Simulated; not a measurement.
**CH₅AlFN: a spread of methods and bases**

Aim: run CH₅AlFN under a spread of inputs, and see what each costs and gives.

The runs use an electronic-structure code, Gaussian basis; the settings change from run to run.

### 1 The molecule

The geometry comes from an earlier relaxation with PBE0-D4 in a triple-zeta def2 set; it is a stationary point, not always the lowest conformer.

9 atoms, charge 0, spin multiplicity 1.

Atoms are counted from 1 here; the program's logs count them from 0.

Bond lengths: N1–C2 1.285 Å, N1–H5 1.014 Å, N1–H6 1.022 Å, C2–Al4 2.083 Å, C2–H7 1.093 Å, F3–Al4 1.676 Å, Al4–H8 1.598 Å, Al4–H9 1.629 Å. Angles: C2–N1–H5 125.1°, C2–N1–H6 116.8°, H5–N1–H6 118.1°, N1–C2–Al4 113.7°, N1–C2–H7 113.0°, Al4–C2–H7 133.2°, C2–Al4–F3 105.6°, C2–Al4–H8 106.0°, C2–Al4–H9 92.4°, F3–Al4–H8 116.5°, F3–Al4–H9 114.6°, H8–Al4–H9 117.5°.

### 2 wB97/def2-SVPD

Options: charge +1, multiplicity 2.

in.yaml reads:

```yaml
crystal:
  periodic: [false, false, false]
  atoms:
    - {symbol: N, position_ang: [-0.145567, 1.174434, -0.849780]}
    - {symbol: C, position_ang: [0.449492, 0.041531, -0.733072]}
    - {symbol: F, position_ang: [1.370181, -1.219917, 1.832129]}
    - {symbol: Al, position_ang: [-0.064868, -1.001830, 0.994327]}
    - {symbol: H, position_ang: [-0.055079, 1.801822, -1.641204]}
    - {symbol: H, position_ang: [-0.758858, 1.453501, -0.080811]}
    - {symbol: H, position_ang: [1.093950, -0.191981, -1.584575]}
    - {symbol: H, position_ang: [-0.811356, -2.326688, 0.503695]}
    - {symbol: H, position_ang: [-0.989294, 0.222928, 1.542192]}
basis:
  gaussian: {orbitals: def2-SVPD}
total_charge: 1
magnetization: {spin_polarized: true, initial_magnetization: 1}
hamiltonian: {xc: {name: wB97}}
```

Command:

```sh
dft run in.yaml --threads 2 --pin off --events-out ev --progress --plain --max-ram 4352MiB
```

The program printed:

```text
Functional definition: wB97
  name "wB97"
  cite "Chai & Head-Gordon, J. Chem. Phys. 128, 084106 (2008) doi:10.1063/1.2834918"
  cite "Becke, J. Chem. Phys. 107, 8554 (1997) doi:10.1063/1.475007"
  parameter omega = 0.4/bohr
  parameter cx1 = 1.13116
  parameter cx2 = -2.74915
  parameter cx3 = 12.0900
  parameter cx4 = -5.71642
  parameter css1 = -2.55352
  parameter css2 = 11.8926
  parameter css3 = -26.9452
  parameter css4 = 17.0927
  parameter cos1 = 3.99051
  parameter cos2 = -17.0066
  parameter cos3 = 1.07292
  parameter cos4 = 8.88211
  # The coefficients of nought are those of the uniform gas.
  exchange = spin_sum(e_x_unif_sr(omega)*poly(b97_u_x, 1, cx1, cx2, cx3, cx4)) + exact_x_lr(omega)
  correlation = spin_sum(e_c_pw_same_spin*poly(b97_u_same, 1, css1, css2, css3, css4))
      + integral(e_c_pw_opposite_spin*poly(b97_u_opposite, 1, cos1, cos2, cos3, cos4))
1078 factors; their error is unknown
531 factors; integrals over basis functions are off by at most 3.9e-5 eV
mean field evaluation 1: about -11896.8400 eV, gradient 5.1e1 eV
mean field evaluation 2: about -11881.5105 eV, gradient 8.3e1 eV
mean field evaluation 4: about -11906.2098 eV, gradient 3.8e0 eV
mean field evaluation 8: about -11906.3044 eV, gradient 2.9e-1 eV
mean field evaluation 16: about -11906.2388 eV, gradient 6.7e-3 eV
mean field evaluation 32: about -11906.0096 eV, gradient 1.3e0 eV
mean field -11906.23884831 eV, -437.5462073370 hartree, gradient 2.8e-5 eV, S^2 0.771291; 2 other end points of the search recorded, 0 dependent functions left out
reference -11906.23883560 eV, -437.5462068698 hartree; 20, 19 occupied and 107, 108 virtual orbitals, 1078 factors
Total energy: -11906.23883560 eV, -437.5462068698 hartree
```

It took 13 s on 2 threads of Intel Xeon Platinum 8488C, shared host; peak memory 0.45 GiB.

⟨S²⟩ 0.771.

### 3 BHLYP/ANO-RCC-VTZP

This run has coordinates scaled by 0.96, D3(BJ) dispersion.

in.yaml reads:

```yaml
crystal:
  periodic: [false, false, false]
  atoms:
    - {symbol: N, position_ang: [-0.139744, 1.127457, -0.815789]}
    - {symbol: C, position_ang: [0.431512, 0.039870, -0.703749]}
    - {symbol: F, position_ang: [1.315374, -1.171120, 1.758844]}
    - {symbol: Al, position_ang: [-0.062274, -0.961757, 0.954554]}
    - {symbol: H, position_ang: [-0.052876, 1.729749, -1.575556]}
    - {symbol: H, position_ang: [-0.728504, 1.395361, -0.077579]}
    - {symbol: H, position_ang: [1.050192, -0.184302, -1.521192]}
    - {symbol: H, position_ang: [-0.778902, -2.233620, 0.483548]}
    - {symbol: H, position_ang: [-0.949723, 0.214011, 1.480504]}
basis:
  gaussian: {orbitals: ANO-RCC-VTZP}
hamiltonian: {xc: {name: BHLYP}, dispersion: d3bj}
```

The command is unchanged.

The program printed:

```text
Functional definition: BHLYP
  name "BHLYP"
  cite "Becke, J. Chem. Phys. 98, 1372 (1993) doi:10.1063/1.464304"
  cite "Becke, Phys. Rev. A 38, 3098 (1988) doi:10.1103/PhysRevA.38.3098"
  cite "Lee, Yang & Parr, Phys. Rev. B 37, 785 (1988) doi:10.1103/PhysRevB.37.785"
  parameter a = 0.5
  exchange = (1 - a)*b88_x + a*exact_x
  correlation = lyp_c
1515 factors; their error is unknown
mean field evaluation 1: about -11934.7356 eV, gradient 4.9e1 eV
mean field evaluation 2: about -11934.9086 eV, gradient 5.2e1 eV
mean field evaluation 4: about -11938.7843 eV, gradient 1.6e0 eV
mean field evaluation 8: about -11938.7916 eV, gradient 1.2e-1 eV
mean field evaluation 16: about -11938.8212 eV, gradient 4.2e-5 eV
mean field -11938.82121504 eV, -438.7435872290 hartree, gradient 4.2e-5 eV, S^2 0.000000; 0 other end points of the search recorded, 0 dependent functions left out
reference -11938.82142437 eV, -438.7435949217 hartree; 20, 20 occupied and 174, 174 virtual orbitals, 1515 factors
Total energy: -11939.03540121 eV, -438.7514584256 hartree
Relativity: scalar
```

It took 4.4 s on 2 threads of Intel Xeon Platinum 8488C, shared host.

### 4 B2GP-PLYP/aug-cc-pVDZ

Options: multiplicity 3, density fitting with cc-pVTZ-jkfit, a point charge of 2.00 e beside it, the search for lower states set to full.

in.yaml reads:

```yaml
crystal:
  periodic: [false, false, false]
  atoms:
    - {symbol: N, position_ang: [-0.145567, 1.174434, -0.849780]}
    - {symbol: C, position_ang: [0.449492, 0.041531, -0.733072]}
    - {symbol: F, position_ang: [1.370181, -1.219917, 1.832129]}
    - {symbol: Al, position_ang: [-0.064868, -1.001830, 0.994327]}
    - {symbol: H, position_ang: [-0.055079, 1.801822, -1.641204]}
    - {symbol: H, position_ang: [-0.758858, 1.453501, -0.080811]}
    - {symbol: H, position_ang: [1.093950, -0.191981, -1.584575]}
    - {symbol: H, position_ang: [-0.811356, -2.326688, 0.503695]}
    - {symbol: H, position_ang: [-0.989294, 0.222928, 1.542192]}
basis:
  gaussian: {orbitals: aug-cc-pVDZ, fitting: {mean_field: cc-pVTZ-jkfit}, point_charges: [{charge: 2.00, position_ang: [5.559, 0.497, -0.510]}]}
magnetization: {spin_polarized: true, initial_magnetization: 2}
hamiltonian: {xc: {name: B2GP-PLYP}}
scf: {lower_state_search: full}
output: {forces: true}
```

Launched as before.

The program printed, cut to the lines that bear on the results:

```text
Functional definition: B2GP-PLYP
  name "B2GP-PLYP"
  cite "Karton, Tarnopolsky, Lamère, Schatz & Martin, J. Phys. Chem. A 112, 12868 (2008) doi:10.1021/jp801805p"
  cite "Becke, Phys. Rev. A 38, 3098 (1988) doi:10.1103/PhysRevA.38.3098"
  cite "Lee, Yang & Parr, Phys. Rev. B 37, 785 (1988) doi:10.1103/PhysRevB.37.785"
[...]
508 factors; integrals over basis functions are off by at most 3.2e-1 eV
[...]
mean field -11904.48981530 eV, -437.4819315591 hartree, gradient 8.9e-6 eV, S^2 2.043055; 12 other end points of the search recorded, 0 dependent functions left out
8 core orbitals not correlated: weight in the atoms' cores, before any rotation towards them, 1.000 or more for the frozen orbitals, at most 0.000 for the correlated occupied ones
reference -11904.49002911 eV, -437.4819394166 hartree; 13, 11 occupied and 120, 122 virtual orbitals, 508 factors
second order -18.26459369 eV of doubles, -0.00000000 eV of singles
[...]
Total energy: -11911.06528284 eV, -437.7235755343 hartree
Atom 0 at    -0.145567     1.174434    -0.849780 Å, force    -0.190008     0.362499     0.451117 eV/Å
Atom 1 at     0.449492     0.041531    -0.733072 Å, force     1.703006    -0.919648    -0.019345 eV/Å
Atom 2 at     1.370181    -1.219917     1.832129 Å, force    -0.402690    -0.119186     0.019590 eV/Å
Atom 3 at    -0.064868    -1.001830     0.994327 Å, force     2.596928     1.051340    -0.674594 eV/Å
Atom 4 at    -0.055079     1.801822    -1.641204 Å, force     0.043359     0.218678    -0.033591 eV/Å
Atom 5 at    -0.758858     1.453501    -0.080811 Å, force    -0.004064     0.503235    -0.494392 eV/Å
Atom 6 at     1.093950    -0.191981    -1.584575 Å, force     0.277402    -0.039688     0.258332 eV/Å
Atom 7 at    -0.811356    -2.326688     0.503695 Å, force    -1.040159    -0.863786     0.019819 eV/Å
Atom 8 at    -0.989294     0.222928     1.542192 Å, force    -0.721165    -0.061155     0.535200 eV/Å
Dipole moment:    -3.707485    -0.175843     0.269680 e Å
```

Wall time 36 s (2 threads of Intel Xeon Platinum 8488C, shared host).

Largest force 2.882 eV/Å, dipole 17.87 D, ⟨S²⟩ 2.043.

### 5 PBE/cc-pVTZ-DK

Set apart from the defaults: atoms shaken by 0.08 Å.

in.yaml reads:

```yaml
crystal:
  periodic: [false, false, false]
  atoms:
    - {symbol: N, position_ang: [-0.200791, 1.185977, -0.785890]}
    - {symbol: C, position_ang: [0.436190, 0.040498, -0.639900]}
    - {symbol: F, position_ang: [1.276057, -1.066460, 1.787140]}
    - {symbol: Al, position_ang: [0.058621, -0.894126, 1.071059]}
    - {symbol: H, position_ang: [-0.009558, 1.934801, -1.554178]}
    - {symbol: H, position_ang: [-0.796662, 1.429154, 0.059547]}
    - {symbol: H, position_ang: [1.174386, -0.154686, -1.590707]}
    - {symbol: H, position_ang: [-0.842152, -2.310022, 0.493103]}
    - {symbol: H, position_ang: [-0.953921, 0.291332, 1.516350]}
basis:
  gaussian: {orbitals: cc-pVTZ-DK}
hamiltonian: {xc: {name: PBE}}
output: {forces: true}
```

The command is unchanged.

The program printed, cut to the lines that bear on the results:

```text
Functional definition: PBE
  name "PBE"
  cite "Perdew, Burke & Ernzerhof, Phys. Rev. Lett. 77, 3865 (1996) doi:10.1103/PhysRevLett.77.3865"
  parent pbe
[...]
1059 factors; their error is unknown
[...]
mean field -11929.09274418 eV, -438.3860725193 hartree, gradient 3.6e-5 eV, S^2 0.000000; 0 other end points of the search recorded, 0 dependent functions left out
[...]
reference -11929.09279221 eV, -438.3860742842 hartree; 20, 20 occupied and 174, 174 virtual orbitals, 1059 factors
Total energy: -11929.09279221 eV, -438.3860742842 hartree
Relativity: scalar
Atom 0 at    -0.200791     1.185977    -0.785890 Å, force     0.717050     0.771355    -0.353729 eV/Å
Atom 1 at     0.436190     0.040498    -0.639900 Å, force     1.473749     1.297688    -3.326650 eV/Å
Atom 2 at     1.276057    -1.066460     1.787140 Å, force    12.328115    -1.835933     7.402758 eV/Å
Atom 3 at     0.058621    -0.894126     1.071059 Å, force   -13.138426     0.017685    -7.153873 eV/Å
Atom 4 at    -0.009558     1.934801    -1.554178 Å, force    -0.640680    -1.688209     1.418255 eV/Å
Atom 5 at    -0.796662     1.429154     0.059547 Å, force     0.366048    -0.069376    -0.758684 eV/Å
Atom 6 at     1.174386    -0.154686    -1.590707 Å, force    -1.580958     0.306511     2.060814 eV/Å
Atom 7 at    -0.842152    -2.310022     0.493103 Å, force     0.660739     0.911866     0.451803 eV/Å
Atom 8 at    -0.953921     0.291332     1.516350 Å, force    -0.185638     0.288413     0.259307 eV/Å
Dipole moment:     0.142276     0.999468    -0.887987 e Å
```

Wall time 2.6 s (2 threads of Intel Xeon Platinum 8488C, shared host).

Largest force 14.960 eV/Å, dipole 6.46 D.

### 6 BLYP/cc-pVTZ-DK

Set apart from the defaults: unrestricted orbitals, coordinates scaled by 0.92, density fitting with cc-pVTZ-jkfit, D4 dispersion.

in.yaml reads:

```yaml
crystal:
  periodic: [false, false, false]
  atoms:
    - {symbol: N, position_ang: [-0.133921, 1.080480, -0.781798]}
    - {symbol: C, position_ang: [0.413532, 0.038209, -0.674426]}
    - {symbol: F, position_ang: [1.260567, -1.122323, 1.685559]}
    - {symbol: Al, position_ang: [-0.059679, -0.921683, 0.914781]}
    - {symbol: H, position_ang: [-0.050673, 1.657676, -1.509908]}
    - {symbol: H, position_ang: [-0.698150, 1.337221, -0.074346]}
    - {symbol: H, position_ang: [1.006434, -0.176622, -1.457809]}
    - {symbol: H, position_ang: [-0.746448, -2.140553, 0.463400]}
    - {symbol: H, position_ang: [-0.910151, 0.205094, 1.418816]}
basis:
  gaussian: {orbitals: cc-pVTZ-DK, fitting: {mean_field: cc-pVTZ-jkfit}}
magnetization: {spin_polarized: true, initial_magnetization: 0}
hamiltonian: {xc: {name: BLYP}, dispersion: d4}
```

The command is unchanged.

The program printed:

```text
Functional definition: BLYP
  name "BLYP"
  cite "Becke, Phys. Rev. A 38, 3098 (1988) doi:10.1103/PhysRevA.38.3098"
  cite "Lee, Yang & Parr, Phys. Rev. B 37, 785 (1988) doi:10.1103/PhysRevB.37.785"
  parameter beta = 0.0042
  parameter a = 0.04918
  parameter b = 0.132
  parameter c = 0.2533
  parameter d = 0.349
  exchange = b88_x(beta = beta)
  correlation = lyp_c(a = a, b = b, c = c, d = d)
508 factors; integrals over basis functions are off by at most 8.4e-1 eV
mean field evaluation 1: about -11927.5030 eV, gradient 5.4e1 eV
mean field evaluation 2: about -11911.5822 eV, gradient 8.8e1 eV
mean field evaluation 4: about -11937.7002 eV, gradient 4.7e0 eV
mean field evaluation 8: about -11937.7853 eV, gradient 1.8e-1 eV
mean field -11937.78546842 eV, -438.7055242428 hartree, gradient 3.8e-5 eV, S^2 0.000000; 0 other end points of the search recorded, 0 dependent functions left out
reference -11937.78581915 eV, -438.7055371320 hartree; 20, 20 occupied and 174, 174 virtual orbitals, 508 factors
Total energy: -11938.11351500 eV, -438.7175797323 hartree
Relativity: scalar
```

Run time: 2.5 s. Hardware: 2 threads of Intel Xeon Platinum 8488C, shared host.

⟨S²⟩ 0.000.

(Part 1 of 2 ends here.)
